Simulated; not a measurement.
# GeB4P: a trial structure relaxed, part 2 of 2

Aim: relax a trial structure of GeB4P and see where it ends.

DFT PBE, scalar-relativistic, plane waves, PAW.

## (4) Another rough relaxation

The end of the coarse run is made exact in the group found at a tolerance of 0.06 Å and reduced to its primitive cell.

input.yaml reads:

```yaml
crystal:
  lattice:
    - [0.0, 3.1584010123, 3.1584010123]
    - [3.1584010123, 0.0, 3.1584010123]
    - [3.1584010123, 3.1584010123, 0.0]
  atoms:
    - { symbol: Ge, position: [0.0, 0.0, 0.0] }
    - { symbol: B, position: [0.6506180581, 0.6506180581, 0.0481458256] }
    - { symbol: B, position: [0.6506180581, 0.0481458256, 0.6506180581] }
    - { symbol: B, position: [0.0481458256, 0.6506180581, 0.6506180581] }
    - { symbol: B, position: [0.6506180581, 0.6506180581, 0.6506180581] }
    - { symbol: P, position: [0.25, 0.25, 0.25] }
basis:
  ecutwfc: 420
kpoints:
  mp_grid: { grid: [6, 6, 6] }
hamiltonian:
  xc: pbe
scf:
  occupations: { method: gaussian, width: 0.1 }
  lower_state_search: "off"
output:
  forces: true
  stress: true
  eigenvalues: true
relax:
  adjacent_minimum: "off"
  f_tol: 0.04
  max_steps: 70
  cell: { stress_tol: 0.4 }
```

The run is started by

```console
> dft run input.yaml --threads 1 --pin off --max-ram 2560MiB --backend cpu --events-out ev --progress --plain --runs-dir out
```

The log of the run (excerpt; [...] marks lines left out):

```text
[...]
relax step   5: F+E_penalty+E_count = -5664.98714374 eV  Δ(F+E_penalty+E_count) = +2.470e-3 eV  max|allowed force component| = 1.624e-2 eV/Å  Δτ_max = 0.0000 Å  P = -0.005 GPa  Ω = 60.021 Å³  stress off target by 5.09e-3 GPa  SCF on the basis re-selected at this cell (its energy is not [...]
SCF converged after 6 iterations
Free energy (F): -5664.987144 eV
[...]
E sigma→0 (E₀):  -5664.981474 eV
[...]
  atoms:
    - { symbol: Ge, position: [2.8744358186862097e-18, 3.332136690430367e-18, 4.064458085221019e-18] }
    - { symbol: B, position: [0.6451834536194291, 0.6451834536194291, 0.06444963914171287] }
    - { symbol: B, position: [0.6451834536194291, 0.06444963914171287, 0.645183453619429] }
    - { symbol: B, position: [0.06444963914171287, 0.6451834536194291, 0.645183453619429] }
    - { symbol: B, position: [0.6451834536194291, 0.6451834536194291, 0.6451834536194291] }
    - { symbol: P, position: [0.25, 0.25, 0.25] }
```

It took 16 s on 1 thread of Arm Neoverse V1, shared host; peak memory 0.34 GiB.

## (5) Full relaxation

The end of the coarse run is made exact in the group found at a tolerance of 0.06 Å and reduced to its primitive cell.

input.yaml reads:

```yaml
crystal:
  lattice:
    - [0.0, 3.1075947755, 3.1075947755]
    - [3.1075947755, 0.0, 3.1075947755]
    - [3.1075947755, 3.1075947755, 0.0]
  atoms:
    - { symbol: Ge, position: [0.0, 0.0, 0.0] }
    - { symbol: B, position: [0.3548165464, 0.3548165464, 0.3548165464] }
    - { symbol: B, position: [0.9355503609, 0.3548165464, 0.3548165464] }
    - { symbol: B, position: [0.3548165464, 0.3548165464, 0.9355503609] }
    - { symbol: B, position: [0.3548165464, 0.9355503609, 0.3548165464] }
    - { symbol: P, position: [0.75, 0.75, 0.75] }
basis:
  ecutwfc: 420
kpoints:
  mp_grid: { grid: [10, 10, 10] }
hamiltonian:
  xc: pbe
scf:
  occupations: { method: gaussian, width: 0.1 }
output:
  forces: true
  stress: true
  eigenvalues: true
relax:
  adjacent_minimum: "off"
  f_tol: 0.01
  max_steps: 80
  cell: { stress_tol: 0.05 }
```

The run is started by

```console
> dft run input.yaml --threads 1 --pin off --max-ram 2560MiB --backend cpu --events-out ev --progress --plain --runs-dir out
```

The log of the run:

```text
Warning: RAYON_NUM_THREADS=1 ignored (pool sized by the plan → 1); use --threads N
[... 10 set-up lines as earlier in the session ...]
Crystal: 6 atoms, lattice volume = 60.021 Å³
Basis set: ecut = 420 eV, 1211 PW (Γ), exchange–correlation on 60×60×60 points (8 copies of the dense FFT grid, shifted against one another)
Bands: 22, of which v1, the nominal top of the filled ones, is band 16 counted from 1 (15 counted from 0)
[... 1 set-up line as earlier in the session ...]
Space group: F-43m (ITA 216), of the structure as read, at distance tolerance 3.9e-5 Å
k-points: 47 of 1000 (time reversal used)
[... 10 set-up lines as earlier in the session ...]
SCF iter   1: F=—  HF=-5664.948785 eV  |F-HF|=—  |Δ(HF+E_count)|=         —  Δρ=5.24e-3  dr2=2.60e-2  ethr=1.77e-3  ⟨swp⟩=5.5  Hψ=5029  notcnv=0
preconditioner: auto → Kerker (q_TF=auto, 2.444 Å⁻¹)  [metal: Δε(μ)=0.026 eV  Ē_g=15.102 eV  σ=0.100 eV  W_gap=0.15  n_scr=14 (ndim 8)  ℏωp=26.7 eV  f_vac=0.000  D(μ)=3.03/eV (n_scr^D=26)]
SCF iter   2: F=—  HF=-5664.944225 eV  |F-HF|=—  |Δ(HF+E_count)|=   4.56e-3  Δρ=2.81e-3  dr2=6.28e-3  ethr=8.40e-5  ⟨swp⟩=1.0  Hψ=1410  notcnv=0  defer=1
SCF iter   3: F=—  HF=-5664.943197 eV  |F-HF|=—  |Δ(HF+E_count)|=   1.03e-3  Δρ=5.99e-4  dr2=2.49e-4  ethr=2.02e-5  ⟨swp⟩=2.9  Hψ=1751  notcnv=0  defer=1
SCF iter   4: F=—  HF=-5664.943074 eV  |F-HF|=—  |Δ(HF+E_count)|=   1.23e-4  Δρ=1.82e-4  dr2=1.71e-5  ethr=8.05e-7  ⟨swp⟩=2.0  Hψ=1701  notcnv=0  defer=1
SCF iter   5: F=—  HF=-5664.943072 eV  |F-HF|=—  |Δ(HF+E_count)|=   2.07e-6  Δρ=5.75e-5  dr2=1.17e-6  ethr=5.52e-8  ⟨swp⟩=2.6  Hψ=1641  notcnv=0  defer=1
SCF iter   6: F=-5664.943072 eV  HF=-5664.943072 eV  |F-HF|=5.27e-9  |Δ(HF+E_count)|=   1.46e-8  Δρ=9.11e-6  dr2=3.17e-8  ethr=3.23e-10  ⟨swp⟩=7.5  Hψ=4804  notcnv=0
SCF 1 converged in 6 iterations: F = -5664.943072 eV  dr2 = 3.17e-8
relax step   1: F+E_penalty+E_count = -5664.94307212 eV  Δ(F+E_penalty+E_count) = +0.000e0 eV  max|allowed force component| = 3.351e-2 eV/Å  Δτ_max = 0.0000 Å  P = +0.084 GPa  Ω = 60.021 Å³  (6 SCF iters, dr2 threshold 1.00e-7 eV, accepted)
Crystal: 6 atoms, lattice volume = 59.964 Å³
[... 2 set-up lines as earlier in the session ...]
iter 1 solved again at ethr=1.65e-7 eV; its pass at ethr=3.10e-3 eV (dr2=5.12e-5 eV) is discarded
SCF iter   1: F=—  HF=-5664.943379 eV  |F-HF|=—  |Δ(HF+E_count)|=         —  Δρ=2.09e-4  dr2=5.30e-5  ethr=1.65e-7  ⟨swp⟩=1.0  Hψ=4850  notcnv=0
preconditioner: auto → Kerker (q_TF=auto, 2.444 Å⁻¹)  [metal: Δε(μ)=0.005 eV  Ē_g=15.057 eV  σ=0.100 eV  W_gap=0.03  n_scr=14 (ndim 8)  ℏωp=26.7 eV  f_vac=0.000  D(μ)=2.93/eV (n_scr^D=26)]
SCF iter   2: F=—  HF=-5664.943373 eV  |F-HF|=—  |Δ(HF+E_count)|=   6.27e-6  Δρ=1.12e-4  dr2=1.44e-5  ethr=1.65e-7  ⟨swp⟩=1.0  Hψ=1035  notcnv=0
SCF iter   3: F=—  HF=-5664.943368 eV  |F-HF|=—  |Δ(HF+E_count)|=   4.78e-6  Δρ=1.23e-5  dr2=7.34e-8  ethr=4.64e-8  ⟨swp⟩=2.0  Hψ=1463  notcnv=0
SCF iter   4: F=-5664.943368 eV  HF=-5664.943368 eV  |F-HF|=1.17e-8  |Δ(HF+E_count)|=   6.87e-9  Δρ=5.06e-6  dr2=1.05e-8  ethr=2.26e-10  ⟨swp⟩=4.1  Hψ=3203  notcnv=0
SCF 2 converged in 4 iterations: F = -5664.943368 eV  dr2 = 1.05e-8
relax step   2: F+E_penalty+E_count = -5664.94336815 eV  Δ(F+E_penalty+E_count) = -2.960e-4 eV  max|allowed force component| = 3.038e-2 eV/Å  Δτ_max = 0.0012 Å  P = +0.101 GPa  Ω = 59.964 Å³  energy of the carried Pulay correction = +5.598e-5 eV  (4 SCF iters, dr2 threshold 7.02e-8 eV, accepted)
Crystal: 6 atoms, lattice volume = 59.843 Å³
iter 1 solved again at ethr=1.93e-5 eV; its pass at ethr=3.10e-3 eV (dr2=5.99e-3 eV) is discarded
SCF iter   1: F=—  HF=-5664.945993 eV  |F-HF|=—  |Δ(HF+E_count)|=         —  Δρ=2.10e-3  dr2=6.14e-3  ethr=1.93e-5  ⟨swp⟩=1.0  Hψ=4864  notcnv=0
preconditioner: auto → Kerker (q_TF=auto, 2.445 Å⁻¹)  [metal: Δε(μ)=0.028 eV  Ē_g=15.060 eV  σ=0.100 eV  W_gap=0.15  n_scr=14 (ndim 8)  ℏωp=26.7 eV  f_vac=0.000  D(μ)=2.72/eV (n_scr^D=26)]
SCF iter   2: F=—  HF=-5664.944590 eV  |F-HF|=—  |Δ(HF+E_count)|=   1.40e-3  Δρ=1.07e-3  dr2=1.50e-3  ethr=1.93e-5  ⟨swp⟩=1.0  Hψ=1035  notcnv=0
SCF iter   3: F=—  HF=-5664.944099 eV  |F-HF|=—  |Δ(HF+E_count)|=   4.92e-4  Δρ=1.39e-4  dr2=1.35e-5  ethr=4.84e-6  ⟨swp⟩=2.0  Hψ=1414  notcnv=0
SCF iter   4: F=—  HF=-5664.944101 eV  |F-HF|=—  |Δ(HF+E_count)|=   2.29e-6  Δρ=4.62e-5  dr2=8.55e-7  ethr=4.35e-8  ⟨swp⟩=2.0  Hψ=1776  notcnv=0
SCF iter   5: F=—  HF=-5664.944101 eV  |F-HF|=—  |Δ(HF+E_count)|=   2.03e-7  Δρ=2.04e-5  dr2=1.40e-7  ethr=1.86e-10  ⟨swp⟩=5.2  Hψ=4799  notcnv=0
SCF iter   6: F=-5664.944101 eV  HF=-5664.944101 eV  |F-HF|=3.33e-9  |Δ(HF+E_count)|=   7.64e-8  Δρ=4.81e-6  dr2=9.61e-9  ethr=1.86e-10  ⟨swp⟩=4.0  Hψ=3038  notcnv=0
SCF 3 converged in 6 iterations: F = -5664.944101 eV  dr2 = 9.61e-9
relax step   3: F+E_penalty+E_count = -5664.94410073 eV  Δ(F+E_penalty+E_count) = -7.326e-4 eV  max|allowed force component| = 1.471e-2 eV/Å  Δτ_max = 0.0097 Å  P = -0.427 GPa  Ω = 59.843 Å³  energy of the carried Pulay correction = +1.762e-4 eV  (6 SCF iters, dr2 threshold 5.77e-8 eV, accepted)
Crystal: 6 atoms, lattice volume = 59.508 Å³
iter 1 solved again at ethr=5.99e-7 eV; its pass at ethr=3.10e-3 eV (dr2=1.86e-4 eV) is discarded
SCF iter   1: F=—  HF=-5664.944678 eV  |F-HF|=—  |Δ(HF+E_count)|=         —  Δρ=3.90e-4  dr2=1.89e-4  ethr=5.99e-7  ⟨swp⟩=2.6  Hψ=5617  notcnv=0
preconditioner: auto → Kerker (q_TF=auto, 2.447 Å⁻¹)  [metal: Δε(μ)=0.034 eV  Ē_g=15.086 eV  σ=0.100 eV  W_gap=0.19  n_scr=14 (ndim 8)  ℏωp=26.8 eV  f_vac=0.000  D(μ)=2.70/eV (n_scr^D=14)]
SCF iter   2: F=—  HF=-5664.944646 eV  |F-HF|=—  |Δ(HF+E_count)|=   3.26e-5  Δρ=1.77e-4  dr2=3.33e-5  ethr=5.99e-7  ⟨swp⟩=1.0  Hψ=1035  notcnv=0
SCF iter   3: F=—  HF=-5664.944637 eV  |F-HF|=—  |Δ(HF+E_count)|=   8.89e-6  Δρ=3.00e-5  dr2=7.75e-7  ethr=1.07e-7  ⟨swp⟩=2.1  Hψ=1350  notcnv=0
SCF iter   4: F=-5664.944636 eV  HF=-5664.944636 eV  |F-HF|=9.10e-8  |Δ(HF+E_count)|=   1.72e-7  Δρ=8.81e-6  dr2=2.10e-8  ethr=1.47e-9  ⟨swp⟩=5.0  Hψ=4455  notcnv=0
SCF 4 converged in 4 iterations: F = -5664.944636 eV  dr2 = 2.10e-8
relax step   4: F+E_penalty+E_count = -5664.94463638 eV  Δ(F+E_penalty+E_count) = -5.357e-4 eV  max|allowed force component| = 1.665e-3 eV/Å  Δτ_max = 0.0014 Å  P = +0.175 GPa  Ω = 59.508 Å³  energy of the carried Pulay correction = +5.094e-4 eV  (4 SCF iters, dr2 threshold 4.56e-7 eV, accepted)
Crystal: 6 atoms, lattice volume = 59.639 Å³
iter 1 solved again at ethr=6.91e-8 eV; its pass at ethr=3.10e-3 eV (dr2=2.14e-5 eV) is discarded
SCF iter   1: F=—  HF=-5664.944572 eV  |F-HF|=—  |Δ(HF+E_count)|=         —  Δρ=1.63e-4  dr2=2.26e-5  ethr=6.91e-8  ⟨swp⟩=2.4  Hψ=5527  notcnv=0
preconditioner: auto → Kerker (q_TF=auto, 2.446 Å⁻¹)  [metal: Δε(μ)=0.032 eV  Ē_g=15.079 eV  σ=0.100 eV  W_gap=0.18  n_scr=14 (ndim 8)  ℏωp=26.8 eV  f_vac=0.000  D(μ)=2.73/eV (n_scr^D=26)]
SCF iter   2: F=—  HF=-5664.944575 eV  |F-HF|=—  |Δ(HF+E_count)|=   2.45e-6  Δρ=9.18e-5  dr2=6.88e-6  ethr=6.91e-8  ⟨swp⟩=1.0  Hψ=1035  notcnv=0
SCF iter   3: F=—  HF=-5664.944573 eV  |F-HF|=—  |Δ(HF+E_count)|=   2.17e-6  Δρ=1.36e-5  dr2=1.03e-7  ethr=2.22e-8  ⟨swp⟩=2.2  Hψ=1540  notcnv=0
SCF iter   4: F=-5664.944572 eV  HF=-5664.944572 eV  |F-HF|=9.84e-10  |Δ(HF+E_count)|=   8.69e-8  Δρ=6.08e-6  dr2=1.27e-8  ethr=2.46e-10  ⟨swp⟩=4.0  Hψ=3219  notcnv=0
SCF 5 converged in 4 iterations: F = -5664.944572 eV  dr2 = 1.27e-8
relax step   5: F+E_penalty+E_count = -5664.94457249 eV  Δ(F+E_penalty+E_count) = +6.389e-5 eV  max|allowed force component| = 2.522e-4 eV/Å  Δτ_max = 0.0014 Å  P = +0.005 GPa  Ω = 59.639 Å³  energy of the carried Pulay correction = +3.793e-4 eV  (4 SCF iters, dr2 threshold 7.62e-8 eV, accepted)
[... 1 set-up line as earlier in the session ...]
iter 1 solved again at ethr=5.37e-8 eV; its pass at ethr=3.10e-3 eV (dr2=1.67e-5 eV) is discarded
SCF iter   1: F=—  HF=-5664.944225 eV  |F-HF|=—  |Δ(HF+E_count)|=         —  Δρ=1.24e-5  dr2=2.18e-8  ethr=5.37e-8  ⟨swp⟩=3.0  Hψ=7331  notcnv=0
preconditioner: auto → Kerker (q_TF=auto, 2.446 Å⁻¹)  [metal: Δε(μ)=0.032 eV  Ē_g=15.078 eV  σ=0.100 eV  W_gap=0.18  n_scr=14 (ndim 8)  ℏωp=26.8 eV  f_vac=0.000  D(μ)=2.73/eV (n_scr^D=26)]
SCF iter   2: F=—  HF=-5664.944233 eV  |F-HF|=—  |Δ(HF+E_count)|=   8.46e-6  Δρ=7.14e-6  dr2=7.31e-9  ethr=7.03e-11  ⟨swp⟩=2.1  Hψ=1757  notcnv=0
SCF iter   3: F=—  HF=-5664.944233 eV  |F-HF|=—  |Δ(HF+E_count)|=   1.61e-8  Δρ=1.38e-6  dr2=5.68e-10  ethr=2.36e-11  ⟨swp⟩=2.0  Hψ=1778  notcnv=0
SCF iter   4: F=-5664.944233 eV  HF=-5664.944233 eV  |F-HF|=2.73e-12  |Δ(HF+E_count)|=  8.09e-11  Δρ=3.91e-7  dr2=3.86e-11  ethr=1.00e-12  ⟨swp⟩=2.8  Hψ=4023  notcnv=0
SCF 6 converged in 4 iterations: F = -5664.944233 eV  dr2 = 3.86e-11
relax step   6: F+E_penalty+E_count = -5664.94423331 eV  Δ(F+E_penalty+E_count) = +3.392e-4 eV  max|allowed force component| = 1.329e-4 eV/Å  Δτ_max = 0.0000 Å  P = -0.004 GPa  Ω = 59.639 Å³  stress off target by 3.62e-3 GPa  SCF on the basis re-selected at this cell (its energy is not comparable with the rows above)  (4 SCF iters)
basis re-selected at this cell: Δ(F+E_penalty+E_count) = +3.392e-4 eV, ΔP = -0.009 GPa vs the last step (what re-selecting the basis moved, of the pressure what is left beyond the Pulay correction that the steps carried, after the strain that the cell walked since its last selection, with what the two solves' SCF thresholds leave and, on support functions, any second-order correction that the steps lacked; it is no measure of the basis error at this ecutwfc). This SCF's stress stands 3.62e-3 GPa from its target on what of the cell is left free (relax.cell.stress_tol is 5.00e-2 GPa) and its largest allowed force component is 1.33e-4 eV/Å (relax.f_tol is 1.00e-2 eV/Å): within both
SCF converged after 4 iterations
Free energy (F): -5664.944233 eV
Harris-Foulkes:  -5664.944233 eV  (|F-HF|=2.73e-12)
Internal energy: -5664.930603 eV  (E = F + TS)
E sigma→0 (E₀):  -5664.937418 eV
Entropy (-TS):   -0.013631 eV (-2.272 meV/atom)
Fermi energy:    11.572185 eV
--- Per-component energies (eV) ---
  E_band       = -22.657342
  E_kinetic    = 359.262975
  E_local      = -2464.857742  (includes V_loc(G=0)·N_el)
  E_nonlocal   = 498.931538
  E_hartree    = 1090.579085
  E_xc         = -262.154200
  E_vxc        = -273.739180  (∫ρ·V_xc dr)
  E_paw        = -2898.983351  (= ΣΔE_a)
  E_vpaw       = -323.413475  (= ΣTr[D̂ρ^β])
  E_aug_tail   = 0.000309  (compensation charges beyond the density's cutoff)
  E_ewald      = -1987.709217
  E_smearing   = -0.013631  (= −TS)
  E_closure    = 0.000000  (closes the sum)
  Σ components = -5664.944233   (vs F -5664.944233, Δ=0.00e0)
--- Forces (eV/Å), atoms counted from 1 ---
  atom   1  Ge    -0.00000000     0.00000000     0.00000000
  atom   2  B     -0.00013292    -0.00013292    -0.00013292
  atom   3  B     -0.00013292     0.00013292     0.00013292
  atom   4  B      0.00013292     0.00013292    -0.00013292
  atom   5  B      0.00013292    -0.00013292     0.00013292
  atom   6  P      0.00000000    -0.00000000    -0.00000000
  max |Σ_I F_I| component: 3.01e-17 eV/Å
--- Stress (GPa, compression-positive) ---
       -0.003617      -0.000000      -0.000000
       -0.000000      -0.003617      -0.000000
       -0.000000      -0.000000      -0.003617
  P = ⅓ Tr σ = -0.0036 GPa (-0.036 kbar)
--- Band table (eV; the first three rows and the last of 47) ---
  k-point 0: bands = ["-13.2947", "-13.2947", "-13.2947", "-13.2825", "-13.2825", "-4.5750", "1.9162", "5.4287", "5.4287", "5.4287", "7.2968", "7.7425", "7.7425", "7.7425", "8.0121", "9.5729", "9.5729", "10.4584", "10.4584", "10.4584", "18.6962", "18.6962"]
  k-point 1: bands = ["-13.2947", "-13.2944", "-13.2944", "-13.2825", "-13.2825", "-4.4756", "1.6899", "4.9630", "5.3423", "5.3423", "6.7423", "7.6883", "7.8434", "7.8434", "9.0002", "9.0002", "9.2688", "11.0136", "11.3539", "11.3539", "18.1008", "18.4514"]
  k-point 2: bands = ["-13.2947", "-13.2936", "-13.2936", "-13.2823", "-13.2823", "-4.1784", "1.0152", "4.1983", "5.1802", "5.1802", "6.2656", "7.5008", "7.5008", "7.9277", "9.1381", "9.1381", "11.1594", "12.2624", "12.7100", "12.7100", "16.7806", "17.4688"]
  k-point 46: bands = ["-13.2953", "-13.2919", "-13.2882", "-13.2835", "-13.2808", "-1.6177", "-0.5927", "-0.0068", "1.7649", "5.2109", "6.9204", "7.0726", "9.0561", "11.5254", "12.2383", "12.3579", "12.6555", "14.0697", "14.2318", "14.9563", "15.4000", "16.5303"]
--- Relaxed structure (5 steps of the walk, 5 accepted, 1 SCFs on fresh bases) ---
  F+E_penalty+E_count = -5664.94423331 eV   max|allowed force component| = 1.329e-4 eV/Å   (the final SCF, on the basis selected at the relaxed cell)
  cell:  # Å, volume = 59.6389 Å³
    - [4.5245868000679453e-32, 3.1009862086971784, 3.1009862086971784]
    - [3.1009862086971784, 1.7323728051970586e-32, 3.1009862086971784]
    - [3.1009862086971784, 3.1009862086971784, -3.4653868538582645e-33]
  atoms:
    - { symbol: Ge, position: [-1.148632340093094e-17, -1.1707285728876993e-17, -1.1457249410411718e-17] }
    - { symbol: B, position: [0.3558314883192578, 0.3558314883192578, 0.3558314883192578] }
    - { symbol: B, position: [0.9325055350422266, 0.3558314883192578, 0.3558314883192578] }
    - { symbol: B, position: [0.3558314883192578, 0.3558314883192578, 0.9325055350422266] }
    - { symbol: B, position: [0.3558314883192578, 0.9325055350422266, 0.3558314883192578] }
    - { symbol: P, position: [0.7499999999999999, 0.7499999999999999, 0.7499999999999999] }
```

It took 44 s on 1 thread of Arm Neoverse V1, shared host; peak memory 0.38 GiB.

Step by step:

| step | energy from step 1 (eV/cell) | largest force component (eV/Å) | pressure (GPa) | volume (Å³) |
| --- | --- | --- | --- | --- |
| 1 | 0.0000 | 0.0335 | 0.08 | 60.02 |
| 2 | -0.0003 | 0.0304 | 0.10 | 59.96 |
| 3 | -0.0010 | 0.0147 | -0.43 | 59.84 |
| 4 | -0.0016 | 0.0017 | 0.17 | 59.51 |
| 5 | -0.0015 | 0.0003 | 0.01 | 59.64 |
| 6 | -0.0012 | 0.0001 | 0.00 | 59.64 |

Step 1 is the start. Step 6 repeats the geometry before it on a plane-wave basis chosen anew for that cell, so its energy need not be comparable with the rows above.

Lengths and angles in the start's conventional setting:

|  | before | after | change |
| --- | --- | --- | --- |
| a (Å) | 6.215 | 6.202 | -0.2 % |
| b (Å) | 6.215 | 6.202 | -0.2 % |
| c (Å) | 6.215 | 6.202 | -0.2 % |
| volume (Å³/atom) | 10.00 | 9.94 | -0.6 % |
| shortest distance (Å) | 1.843 | 1.856 | +0.8 % |
| space group (0.01 Å) | F-43m | F-43m | same |

Forces and stress were held to the start's 24 operations: a distortion of lower symmetry was not tested.

## (6) Outcome

What follows sums up all 2 parts. Changes of volume or cell count from the first structure of part 1.

```
                              quantity                                                                      value
symmetry at the end (tolerance 0.05 Å)                                                space group F-43m (No. 216)
                     conventional cell  a = 6.202 Å, b = 6.202 Å, c = 6.202 Å, α = 90.00°, β = 90.00°, γ = 90.00°
                                volume                                                               9.94 Å³/atom
     energy over the elements, black P                                                              +1.56 eV/atom
                       gap on the mesh                                                               none (metal)
```

What this shows: The space group F-43m (No. 216) is kept, and the volume per atom shrinks by 21.1 % from the first guess. With a positive formation energy it can't be a ground state. No finished test with a distortion of lower symmetry is shown, so the end may be a saddle point.
